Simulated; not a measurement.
# GeP+ (triplet): correlated methods under varied settings, part 2 of 2

Gaussian basis; the settings change from run to run. Earlier steps stand in the parts before.

### 5 CCSD(T) on ROHF/def2-SVP

in.yaml reads:

```yaml
crystal:
  periodic: [false, false, false]
  atoms:
    - {symbol: Ge, position_ang: [0.000000, 0.000000, 0.000000]}
    - {symbol: P, position_ang: [0.000000, 0.000000, 2.427700]}
basis:
  gaussian: {orbitals: def2-SVP}
total_charge: 1
magnetization: {spin_polarized: false, initial_magnetization: 2}
correlation: {method: ccsd_t, electrons: valence, diis_vectors: 1}
```

Launch:

```sh
> dft run in.yaml --threads 1 --pin off --events-out ev --progress --plain --max-ram 2393MiB
```

Standard output:

```text
Functional definition: HF
  name "HF"
  cite "Fock, Z. Phys. 61, 126 (1930) doi:10.1007/BF01340294"
  parent pbe
  exchange = exact_x
  correlation = 0
474 factors; integrals over basis functions are off by at most 9.1e-4 eV
mean field evaluation 1: about -65725.9782 eV, gradient 1.1e1 eV
mean field evaluation 2: about -65725.9918 eV, gradient 1.1e1 eV
mean field evaluation 4: about -65726.6898 eV, gradient 3.1e0 eV
mean field evaluation 8: about -65726.7620 eV, gradient 7.4e-1 eV
mean field evaluation 16: about -65726.7698 eV, gradient 1.4e-6 eV
mean field evaluation 32: about -65725.4168 eV, gradient 8.5e-3 eV
mean field evaluation 64: about -65725.4136 eV, gradient 4.6e-1 eV
mean field evaluation 96: about -65725.4166 eV, gradient 5.7e-2 eV
mean field evaluation 128: about -65725.4168 eV, gradient 3.1e-4 eV
mean field evaluation 160: about -65724.2342 eV, gradient 6.8e-1 eV
mean field evaluation 192: about -65722.3766 eV, gradient 5.2e-1 eV
mean field evaluation 224: about -65723.3535 eV, gradient 3.9e-1 eV
mean field evaluation 256: about -65723.3572 eV, gradient 9.5e-2 eV
mean field evaluation 288: about -65725.4168 eV, gradient 2.6e-2 eV
mean field evaluation 320: about -65725.4168 eV, gradient 1.7e-4 eV
mean field evaluation 352: about -65723.3034 eV, gradient 1.4e-2 eV
mean field evaluation 384: about -65723.3566 eV, gradient 1.1e-2 eV
mean field evaluation 416: about -65722.3801 eV, gradient 3.8e0 eV
mean field evaluation 448: about -65725.3490 eV, gradient 9.5e-1 eV
mean field evaluation 480: about -65723.3042 eV, gradient 2.8e-1 eV
mean field evaluation 512: about -65724.2010 eV, gradient 9.0e-2 eV
mean field evaluation 544: about -65723.3562 eV, gradient 6.9e-2 eV
mean field evaluation 576: about -65722.7851 eV, gradient 5.8e-1 eV
mean field evaluation 608: about -65722.8079 eV, gradient 7.3e0 eV
mean field -65726.76984922 eV, -2415.4142407543 hartree, gradient 1.4e-6 eV, S^2 2.000000; 11 other end points of the search recorded, 0 dependent functions left out
mean field evaluation 640: about -65726.9000 eV, gradient 6.0e-2 eV
mean field evaluation 672: about -65724.2703 eV, gradient 5.5e0 eV
mean field evaluation 704: about -65726.8973 eV, gradient 1.2e-1 eV
mean field evaluation 736: about -65726.4211 eV, gradient 2.8e-4 eV
determinant -65726.76984922 eV, -2415.4142407543 hartree, with singles and doubles -65734.42209154 eV, -2415.6954554724 hartree
determinant -65725.41677081 eV, -2415.3645160397 hartree, with singles and doubles -65733.65466046 eV, -2415.6672529007 hartree
determinant -65724.20110226 eV, -2415.3198410446 hartree, with singles and doubles -65731.69905319 eV, -2415.5953856590 hartree
determinant -65723.35659324 eV, -2415.2888059103 hartree, with singles and doubles -65731.00597778 eV, -2415.5699156073 hartree
determinant -65723.30342336 eV, -2415.2868519533 hartree, with singles and doubles -65731.30551572 eV, -2415.5809234236 hartree
14 core orbitals not correlated: weight in the atoms' cores, before any rotation towards them, 1.000 or more for the frozen orbitals, at most 0.000 for the correlated occupied ones
reference -65726.76984922 eV, -2415.4142407543 hartree; 10, 8 occupied and 26, 28 virtual orbitals, 474 factors
second order -6.95201302 eV of doubles, -0.07329271 eV of singles
cycle   1  -7.65020982 eV  change    2.0e-3 eV  update   1.3e-3
cycle   2  -7.65061915 eV  change   -4.1e-4 eV  update   8.4e-4
cycle   3  -7.64994451 eV  change    6.7e-4 eV  update   4.3e-4
cycle   4  -7.65018502 eV  change   -2.4e-4 eV  update   2.2e-4
cycle   5  -7.65025262 eV  change   -6.8e-5 eV  update   1.1e-4
cycle   6  -7.65035152 eV  change   -9.9e-5 eV  update   6.9e-5
cycle   7  -7.65038622 eV  change   -3.5e-5 eV  update   3.3e-5
cycle   8  -7.65040136 eV  change   -1.5e-5 eV  update   2.3e-5
cycle   9  -7.65041338 eV  change   -1.2e-5 eV  update   1.3e-5
cycle  10  -7.65041874 eV  change   -5.4e-6 eV  update   9.2e-6
perturbative correction -0.28295069 eV, -0.0103982459 hartree
Total energy: -65734.70321865 eV, -2415.7057867032 hartree
```

Wall time 13 s (1 thread of AMD EPYC 7R43, shared host).

From the report: correlation -7.9334 eV; T1 0.026; largest double amplitude 0.09.

### 6 CISD/def2-SVPD

in.yaml reads:

```yaml
crystal:
  periodic: [false, false, false]
  atoms:
    - {symbol: Ge, position_ang: [0.000000, 0.000000, 0.000000]}
    - {symbol: P, position_ang: [0.000000, 0.000000, 2.427700]}
basis:
  gaussian: {orbitals: def2-SVPD}
total_charge: 1
magnetization: {spin_polarized: false, initial_magnetization: 2}
correlation: {active_space: {ras: {orbitals: [3, 2, 38], electrons: 8, max_holes: 2, max_particles: 2}, fixed_orbitals: true}}
```

Launched as before.

Standard output:

```text
Functional definition: HF
  name "HF"
  cite "Fock, Z. Phys. 61, 126 (1930) doi:10.1007/BF01340294"
  parent pbe
  exchange = exact_x
  correlation = 0
584 factors; integrals over basis functions are off by at most 6.0e-4 eV
mean field evaluation 1: about -65726.1360 eV, gradient 1.1e1 eV
mean field evaluation 2: about -65726.1454 eV, gradient 1.1e1 eV
mean field evaluation 4: about -65726.8705 eV, gradient 3.0e0 eV
mean field evaluation 8: about -65726.9401 eV, gradient 1.4e-1 eV
mean field evaluation 16: about -65725.3422 eV, gradient 4.0e0 eV
mean field evaluation 32: about -65726.9339 eV, gradient 5.1e-1 eV
mean field evaluation 64: about -65725.5430 eV, gradient 7.8e-2 eV
mean field -65726.94052756 eV, -2415.4205130676 hartree, gradient 9.7e-6 eV, S^2 2.000000; 7 other end points of the search recorded, 0 dependent functions left out
reference -65726.94052756 eV, -2415.4205130676 hartree; 24, 22 occupied and 38, 40 virtual orbitals, 584 factors
state -65731.22289421 eV, -2415.5778871391 hartree
Total energy: -65731.22289421 eV, -2415.5778871391 hartree
```

It took 4.7 s on 1 thread of AMD EPYC 7R43, shared host.

From the report: 31,238 determinants.

### 7 MRCISD+Q(4,7)/cc-pVDZ

in.yaml reads:

```yaml
crystal:
  periodic: [false, false, false]
  atoms:
    - {symbol: Ge, position_ang: [0.000000, 0.000000, 0.000000]}
    - {symbol: P, position_ang: [0.000000, 0.000000, 2.427700]}
basis:
  gaussian: {orbitals: cc-pVDZ}
total_charge: 1
magnetization: {spin_polarized: false, initial_magnetization: 2}
correlation: {method: fic_mrcisd_q, electrons: outside_noble_gas, active_space: {window: {electrons: 4, orbitals: 7}}}
accuracy: high
```

Same command.

Standard output:

```text
Functional definition: HF
  name "HF"
  cite "Fock, Z. Phys. 61, 126 (1930) doi:10.1007/BF01340294"
  parent pbe
  exchange = exact_x
  correlation = 0
834 factors; integrals over basis functions are off by at most 4.4e-9 eV
mean field evaluation 1: about -65735.2385 eV, gradient 1.1e1 eV
mean field evaluation 2: about -65735.3339 eV, gradient 1.1e1 eV
mean field evaluation 4: about -65736.0863 eV, gradient 2.7e0 eV
mean field evaluation 8: about -65736.1648 eV, gradient 4.9e-1 eV
mean field evaluation 16: about -65736.1689 eV, gradient 1.7e-6 eV
mean field evaluation 32: about -65728.1365 eV, gradient 2.3e-7 eV
mean field evaluation 64: about -65734.6772 eV, gradient 2.7e0 eV
mean field evaluation 96: about -65728.1365 eV, gradient 2.2e-2 eV
mean field evaluation 128: about -65736.1666 eV, gradient 2.9e-1 eV
mean field -65736.16887074 eV, -2415.7596484242 hartree, gradient 6.0e-8 eV, S^2 2.000000; 12 other end points of the search recorded, 0 dependent functions left out
reference -65736.16887074 eV, -2415.7596484242 hartree; 24, 22 occupied and 21, 23 virtual orbitals, 834 factors
state -65737.35680645 eV, -2415.8033042561 hartree
contracted CI cycle   1: correlation 0.00000000 eV, 0.0000000000 hartree, residual 1.11e1 eV
contracted CI cycle   2: correlation -2.89207174 eV, -0.1062816762 hartree, residual 2.74e0 eV
contracted CI cycle   3: correlation -3.10823107 eV, -0.1142253851 hartree, residual 1.05e0 eV
contracted CI cycle   4: correlation -3.13891201 eV, -0.1153528888 hartree, residual 3.93e-1 eV
contracted CI cycle   5: correlation -3.14286842 eV, -0.1154982843 hartree, residual 1.47e-1 eV
contracted CI cycle   6: correlation -3.14342142 eV, -0.1155186066 hartree, residual 6.42e-2 eV
contracted CI cycle   7: correlation -3.14353479 eV, -0.1155227726 hartree, residual 3.08e-2 eV
contracted CI cycle   8: correlation -3.14356172 eV, -0.1155237623 hartree, residual 1.51e-2 eV
contracted CI cycle   9: correlation -3.14356831 eV, -0.1155240046 hartree, residual 6.93e-3 eV
contracted CI cycle  10: correlation -3.14356969 eV, -0.1155240552 hartree, residual 2.91e-3 eV
contracted CI cycle  11: correlation -3.14356991 eV, -0.1155240634 hartree, residual 1.09e-3 eV
contracted CI cycle  12: correlation -3.14356994 eV, -0.1155240645 hartree, residual 4.62e-4 eV
contracted CI cycle  13: correlation -3.14356995 eV, -0.1155240647 hartree, residual 2.00e-4 eV
contracted CI cycle  14: correlation -3.14356995 eV, -0.1155240648 hartree, residual 8.56e-5 eV
contracted CI cycle  15: correlation -3.14356995 eV, -0.1155240648 hartree, residual 3.66e-5 eV
contracted CI cycle  16: correlation -3.14356995 eV, -0.1155240648 hartree, residual 1.43e-5 eV
contracted CI cycle  17: correlation -3.14356995 eV, -0.1155240648 hartree, residual 5.73e-6 eV
contracted CI cycle  18: correlation -3.14356995 eV, -0.1155240648 hartree, residual 2.11e-6 eV
contracted CI cycle  19: correlation -3.14356995 eV, -0.1155240648 hartree, residual 6.89e-7 eV
state -65737.35680645 eV, -2415.8033042561 hartree; corrected -65740.80526848 eV, -2415.9300328984 hartree
state -65737.15841287 eV, -2415.7960134266 hartree
contracted CI cycle   1: correlation 0.00000000 eV, 0.0000000000 hartree, residual 1.19e1 eV
contracted CI cycle   2: correlation -3.20994133 eV, -0.1179631681 hartree, residual 2.06e0 eV
contracted CI cycle   3: correlation -3.32217463 eV, -0.1220876658 hartree, residual 6.53e-1 eV
contracted CI cycle   4: correlation -3.33429273 eV, -0.1225329977 hartree, residual 2.38e-1 eV
contracted CI cycle   5: correlation -3.33586812 eV, -0.1225908923 hartree, residual 8.58e-2 eV
contracted CI cycle   6: correlation -3.33606464 eV, -0.1225981144 hartree, residual 3.32e-2 eV
contracted CI cycle   7: correlation -3.33609148 eV, -0.1225991005 hartree, residual 1.13e-2 eV
contracted CI cycle   8: correlation -3.33609462 eV, -0.1225992160 hartree, residual 3.91e-3 eV
contracted CI cycle   9: correlation -3.33609505 eV, -0.1225992317 hartree, residual 1.64e-3 eV
contracted CI cycle  10: correlation -3.33609514 eV, -0.1225992351 hartree, residual 8.55e-4 eV
contracted CI cycle  11: correlation -3.33609516 eV, -0.1225992358 hartree, residual 3.54e-4 eV
contracted CI cycle  12: correlation -3.33609516 eV, -0.1225992360 hartree, residual 1.19e-4 eV
contracted CI cycle  13: correlation -3.33609516 eV, -0.1225992360 hartree, residual 3.94e-5 eV
contracted CI cycle  14: correlation -3.33609516 eV, -0.1225992360 hartree, residual 1.39e-5 eV
contracted CI cycle  15: correlation -3.33609516 eV, -0.1225992360 hartree, residual 4.72e-6 eV
contracted CI cycle  16: correlation -3.33609516 eV, -0.1225992360 hartree, residual 1.68e-6 eV
state -65737.15841287 eV, -2415.7960134266 hartree; corrected -65740.79516534 eV, -2415.9296616147 hartree
state -65737.35680645 eV, -2415.8033042561 hartree; corrected -65740.80526848 eV, -2415.9300328984 hartree
Total energy: -65740.80526848 eV, -2415.9300328984 hartree
```

Run time: 19 s. Hardware: 1 thread of AMD EPYC 7R43, shared host.

From the report: 225 determinants; active occupations 1.94, 1.00, 1.00, 0.02, 0.02, 0.02, 0.01.

### 8 All runs side by side

```
                    level         correlated  functions  energy (eV)   time
         HF (UHF)/cc-pVDZ                            45  -65736.3014  4.1 s
   NEVPT4(SD)(6,6)/STO-3G                all         27  -64993.7039  4.8 s
CCSDT(Q) on ROHF/def2-SVP  outside noble gas         50  -65731.4198   19 s
 CCSD(T) on ROHF/def2-SVP            valence         50  -65734.7032   13 s
           CISD/def2-SVPD  outside noble gas         62  -65731.2229  4.7 s
    MRCISD+Q(4,7)/cc-pVDZ  outside noble gas         45  -65740.8053   19 s
```

### 9 What came out

This closing draws on all 2 parts.

```
quantity                            value
    runs                                6
quickest          HF (UHF)/cc-pVDZ, 4.1 s
 slowest  CCSDT(Q) on ROHF/def2-SVP, 19 s
```

Total energies in different bases, with other cores or another treatment of relativity can't be set against each other. «valence» and «outside noble gas» are the program's key words; the logs give how many orbitals each freezes, and for Ga to Kr the 3d shell needn't follow the word's plain sense. CCSDT(Q) on ROHF/def2-SVP took 5 times as long as HF (UHF)/cc-pVDZ; the jobs differ in more than the method.
